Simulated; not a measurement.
**Rb3Ba: single points about a listed cell**

How do energy, forces, pressure and gap of Rb3Ba change under swapped elements, distortions that keep the symmetry? Each case is one self-consistent run.

Method: DFT PBE, scalar-relativistic, plane waves, PAW.

## 1. The system as given

Symmetry: I4/mmm, No. 139, tetragonal system. Conventional cell: a = 6.743 Å, b = 6.743 Å, c = 14.743 Å, α = 90.00°, β = 90.00°, γ = 90.00°.

Coordinates:

```cif
data_structure
_symmetry_space_group_name_H-M 'I4/mmm'
_symmetry_Int_Tables_number 139
_cell_length_a 6.7429
_cell_length_b 6.7429
_cell_length_c 14.7427
_cell_angle_alpha 90.000
_cell_angle_beta 90.000
_cell_angle_gamma 90.000
_cell_volume 670.31
loop_
_atom_site_label
_atom_site_type_symbol
_atom_site_symmetry_multiplicity
_atom_site_Wyckoff_symbol
_atom_site_fract_x
_atom_site_fract_y
_atom_site_fract_z
_atom_site_occupancy
Rb1 Rb 4 d 0.00000 0.50000 0.25000 1
Rb2 Rb 2 b 0.50000 0.50000 0.00000 1
Ba1 Ba 2 a 0.00000 0.00000 0.00000 1
```

The structure comes from the Materials Project (structure only).

## 2. One element swapped, cell strained: Ba → Sr, first probe

The change: Sr takes all sites of Ba, and lengths are scaled by 0.986 as a first guess of the size; strain xx, yy, zz, yz, xz, xy = -0.4, -0.4, -0.4, +0.0, +0.0, +0.0 %.

input.yaml

```yaml
crystal:
  lattice:
    - [-3.3113889251, 3.3113889251, 7.2400109657]
    - [3.3113889251, -3.3113889251, 7.2400109657]
    - [3.3113889251, 3.3113889251, -7.2400109657]
  atoms:
    - { symbol: Rb, position: [0.75, 0.25, 0.5] }
    - { symbol: Rb, position: [0.25, 0.75, 0.5] }
    - { symbol: Rb, position: [0.5, 0.5, 0.0] }
    - { symbol: Sr, position: [0.0, 0.0, 0.0] }
basis:
  ecutwfc: 420
kpoints:
  mp_grid: { grid: [4, 4, 4] }
hamiltonian:
  xc: pbe
scf:
  occupations: { method: gaussian, width: 0.1 }
output:
  forces: true
  stress: true
  eigenvalues: true
```

Output, cut to the lines that bear on the results:

```text
[...]
SCF converged after 7 iterations
Free energy (F): -13345.722712 eV
[...]
E sigma→0 (E₀):  -13345.706421 eV
Entropy (-TS):   -0.032582 eV (-8.145 meV/atom)
Fermi energy:    2.577279 eV
[...]
--- Forces (eV/Å), atoms counted from 1 ---
  atom   1  Rb    -0.00000000     0.00000000     0.00000000
  atom   2  Rb     0.00000000    -0.00000000     0.00000000
  atom   3  Rb    -0.00000000     0.00000000     0.00000000
  atom   4  Sr     0.00000000     0.00000000     0.00000000
[...]
--- Stress (GPa, compression-positive) ---
        0.110792      -0.000000      -0.000000
       -0.000000       0.110792      -0.000000
        0.000000       0.000000      -0.141355
  P = ⅓ Tr σ = 0.0267 GPa (0.267 kbar)
--- Band table (eV; the first three rows and the last of 13) ---
  k-point 0: bands = ["-35.1160", "-26.0388", "-26.0312", "-26.0120", "-17.0561", "-17.0561", "-17.0494", "-10.1851", "-10.1851", "-10.1733", "-10.1123", "-10.1123", "-10.1050", "-10.0821", "-10.0821", "-10.0781", "0.1373", "2.6887", "3.1611", "3.3005", "3.7579", "3.7579", "3.8230"]
[...]
```

Wall time 7.1 s (1 thread of an Arm CPU, shared host); peak memory 0.51 GiB.

## 3. One element swapped, cell strained: Ba → Sr

input.yaml, as its differences from that of step 2:

```diff
@@ -13,3 +13,3 @@
 kpoints:
-  mp_grid: { grid: [4, 4, 4] }
+  mp_grid: { grid: [10, 10, 10] }
 hamiltonian:
@@ -22 +22,2 @@
   eigenvalues: true
+  populations: true
```

Output, cut to the lines that bear on the results:

```text
Warning: RAYON_NUM_THREADS=1 ignored (pool sized by the plan → 1); use --threads N
[...]
Pseudopotentials: kind: paw
Pseudopotential: Rb, paw, valence charge 9, recommended cutoff 420 eV (normal), Rb.paw
Pseudopotential: Sr, paw, valence charge 10, recommended cutoff 420 eV (normal), Sr.paw
Functional definition: PBE
[...]
Crystal: 4 atoms, lattice volume = 317.555 Å³
Basis set: ecut = 420 eV, 6225 PW (Γ), exchange–correlation on 120×120×120 points (8 copies of the dense FFT grid, shifted against one another)
Bands: 23, of which v1, the nominal top of the filled ones, is band 19 counted from 1 (18 counted from 0)
Symmetry: 16 space group operations
Space group: I4/mmm (ITA 139), of the structure as read, at distance tolerance 6.8e-5 Å
k-points: 102 of 1000
[...]
SCF iter   1: F=—  HF=-13345.766011 eV  |F-HF|=—  |Δ(HF+E_count)|=         —  Δρ=6.68e-4  dr2=3.66e-3  ethr=1.77e-3  ⟨swp⟩=9.6  Hψ=12795  notcnv=0
[...]
SCF converged after 7 iterations
Free energy (F): -13345.768442 eV
[...]
E sigma→0 (E₀):  -13345.757129 eV
Entropy (-TS):   -0.022625 eV (-5.656 meV/atom)
Fermi energy:    2.589271 eV
[...]
--- Forces (eV/Å), atoms counted from 1 ---
  atom   1  Rb     0.00000000    -0.00000000     0.00000000
  atom   2  Rb     0.00000000     0.00000000     0.00000000
  atom   3  Rb     0.00000000     0.00000000     0.00000000
  atom   4  Sr     0.00000000     0.00000000     0.00000000
[...]
--- Stress (GPa, compression-positive) ---
        0.079617       0.000000       0.000000
        0.000000       0.079617       0.000000
        0.000000       0.000000      -0.069249
  P = ⅓ Tr σ = 0.0300 GPa (0.300 kbar)
--- Band table (eV; the first three rows and the last of 102) ---
[... band rows left out ...]
[...]
--- Löwdin populations: 4 sites ---
  site symbol       q [e]
     0     Rb      9.0618
     1     Rb      9.0618
     2     Rb      9.0637
     3     Sr      9.4930
  spilling = 0.008639 (of n_electrons = 37.000000)
```

It took 56 s on 1 thread of an Arm CPU, shared host; peak memory 0.84 GiB.

Site by site:

| atom | Löwdin electrons |
| --- | --- |
| Rb1 | 9.06 |
| Rb2 | 9.06 |
| Rb3 | 9.06 |
| Sr4 | 9.49 |

The Löwdin counts miss 0.32 of the 37 electrons, which the atomic orbitals do not span, so they are no charges.

## 4. A distortion that keeps the symmetry

What differs from the listed cell: strain xx, yy, zz, yz, xz, xy = +2.2, +2.2, -0.8, +0.0, +0.0, +0.0 %.

input.yaml

```yaml
crystal:
  lattice:
    - [-3.4449568062, 3.4449568062, 7.3109029464]
    - [3.4449568062, -3.4449568062, 7.3109029464]
    - [3.4449568062, 3.4449568062, -7.3109029464]
  atoms:
    - { symbol: Rb, position: [0.75, 0.25, 0.5] }
    - { symbol: Rb, position: [0.25, 0.75, 0.5] }
    - { symbol: Rb, position: [0.5, 0.5, 0.0] }
    - { symbol: Ba, position: [0.0, 0.0, 0.0] }
basis:
  ecutwfc: 420
kpoints:
  mp_grid: { grid: [10, 10, 10] }
hamiltonian:
  xc: pbe
scf:
  occupations: { method: gaussian, width: 0.1 }
output:
  forces: true
  stress: true
  eigenvalues: true
```

Output, cut to the lines that bear on the results:

```text
Warning: RAYON_NUM_THREADS=1 ignored (pool sized by the plan → 1); use --threads N
[...]
Pseudopotentials: kind: paw
Pseudopotential: Rb, paw, valence charge 9, recommended cutoff 420 eV (normal), Rb.paw
Pseudopotential: Ba, paw, valence charge 10, recommended cutoff 420 eV (normal), Ba.paw
Functional definition: PBE
[...]
Crystal: 4 atoms, lattice volume = 347.055 Å³
Basis set: ecut = 420 eV, 6805 PW (Γ), exchange–correlation on 120×120×120 points (8 copies of the dense FFT grid, shifted against one another)
Bands: 23, of which v1, the nominal top of the filled ones, is band 19 counted from 1 (18 counted from 0)
Symmetry: 16 space group operations
Space group: I4/mmm (ITA 139), of the structure as read, at distance tolerance 7.0e-5 Å
k-points: 102 of 1000
[...]
SCF iter   1: F=—  HF=-15751.049758 eV  |F-HF|=—  |Δ(HF+E_count)|=         —  Δρ=7.05e-4  dr2=5.60e-3  ethr=1.77e-3  ⟨swp⟩=8.2  Hψ=12458  notcnv=0
[...]
SCF iter   7: F=-15751.051715 eV  HF=-15751.051716 eV  |F-HF|=2.13e-8  |Δ(HF+E_count)|=   1.13e-8  Δρ=2.78e-6  dr2=6.16e-8  ethr=2.70e-10  ⟨swp⟩=8.2  Hψ=12068  notcnv=0
[...]
SCF converged after 7 iterations
Free energy (F): -15751.051715 eV
[...]
E sigma→0 (E₀):  -15751.036710 eV
Entropy (-TS):   -0.030011 eV (-7.503 meV/atom)
Fermi energy:    2.496307 eV
[...]
--- Forces (eV/Å), atoms counted from 1 ---
  atom   1  Rb     0.00000000    -0.00000000     0.00000000
  atom   2  Rb     0.00000000    -0.00000000     0.00000000
  atom   3  Rb    -0.00000000    -0.00000000     0.00000000
  atom   4  Ba     0.00000000     0.00000000     0.00000000
[...]
--- Stress (GPa, compression-positive) ---
       -0.129768       0.000000       0.000000
        0.000000      -0.129768      -0.000000
        0.000000      -0.000000      -0.140365
  P = ⅓ Tr σ = -0.1333 GPa (-1.333 kbar)
--- Band table (eV; the first three rows and the last of 102) ---
[... band rows left out ...]
[...]
```

It took 48 s on 1 thread of an Arm CPU, shared host; peak memory 0.92 GiB.

## 5. A change within the space group

Against the listed cell: strain xx, yy, zz, yz, xz, xy = -0.2, -0.2, -9.2, +0.0, +0.0, +0.0 %.

input.yaml, as its differences from that of step 4:

```diff
@@ -2,5 +2,5 @@
   lattice:
-    - [-3.4449568062, 3.4449568062, 7.3109029464]
-    - [3.4449568062, -3.4449568062, 7.3109029464]
-    - [3.4449568062, 3.4449568062, -7.3109029464]
+    - [-3.363401213, 3.363401213, 6.6903091583]
+    - [3.363401213, -3.363401213, 6.6903091583]
+    - [3.363401213, 3.363401213, -6.6903091583]
   atoms:
```

Output, cut to the lines that bear on the results:

```text
Warning: RAYON_NUM_THREADS=1 ignored (pool sized by the plan → 1); use --threads N
[...]
Pseudopotentials: kind: paw
Pseudopotential: Rb, paw, valence charge 9, recommended cutoff 420 eV (normal), Rb.paw
Pseudopotential: Ba, paw, valence charge 10, recommended cutoff 420 eV (normal), Ba.paw
Functional definition: PBE
[...]
Crystal: 4 atoms, lattice volume = 302.736 Å³
Basis set: ecut = 420 eV, 5911 PW (Γ), exchange–correlation on 120×120×120 points (8 copies of the dense FFT grid, shifted against one another)
Bands: 23, of which v1, the nominal top of the filled ones, is band 19 counted from 1 (18 counted from 0)
Symmetry: 16 space group operations
Space group: I4/mmm (ITA 139), of the structure as read, at distance tolerance 6.7e-5 Å
k-points: 102 of 1000
[...]
SCF iter   1: F=—  HF=-15751.011514 eV  |F-HF|=—  |Δ(HF+E_count)|=         —  Δρ=8.30e-4  dr2=2.95e-3  ethr=1.77e-3  ⟨swp⟩=8.1  Hψ=12373  notcnv=0
[...]
SCF iter   7: F=-15751.013570 eV  HF=-15751.013570 eV  |F-HF|=4.00e-9  |Δ(HF+E_count)|=   9.13e-8  Δρ=2.07e-6  dr2=2.94e-8  ethr=2.70e-10  ⟨swp⟩=8.0  Hψ=12058  notcnv=0
[...]
SCF converged after 7 iterations
Free energy (F): -15751.013570 eV
[...]
E sigma→0 (E₀):  -15750.999704 eV
Entropy (-TS):   -0.027733 eV (-6.933 meV/atom)
Fermi energy:    3.179887 eV
[...]
--- Forces (eV/Å), atoms counted from 1 ---
  atom   1  Rb     0.00000000     0.00000000     0.00000000
  atom   2  Rb     0.00000000    -0.00000000     0.00000000
  atom   3  Rb    -0.00000000     0.00000000     0.00000000
  atom   4  Ba     0.00000000     0.00000000     0.00000000
[...]
--- Stress (GPa, compression-positive) ---
        0.411153      -0.000000       0.000000
       -0.000000       0.411153       0.000000
        0.000000       0.000000       0.501788
  P = ⅓ Tr σ = 0.4414 GPa (4.414 kbar)
--- Band table (eV; the first three rows and the last of 102) ---
[... band rows left out ...]
[...]
```

It took 43 s on 1 thread of an Arm CPU, shared host; peak memory 0.85 GiB.

## 6. Summary of results

```
step                                         case  energy (meV/atom)  pressure (GPa)  largest force (eV/Å)  gap on the mesh (eV)
   3  one element swapped, cell strained: Ba → Sr                n/a             0.0                  0.00                  0.00
   4         a distortion that keeps the symmetry               +0.0            -0.1                  0.00                  0.00
   5              a change within the space group               +9.3             0.4                  0.00                  0.00
```

Energies are counted from step 4, with the smearing taken to zero. Other atoms or functionals have another zero of energy (n/a). A gap of 0.00 means none on the mesh at this level.

In words: The distorted cells of the listed formula and level show no gap on the mesh.
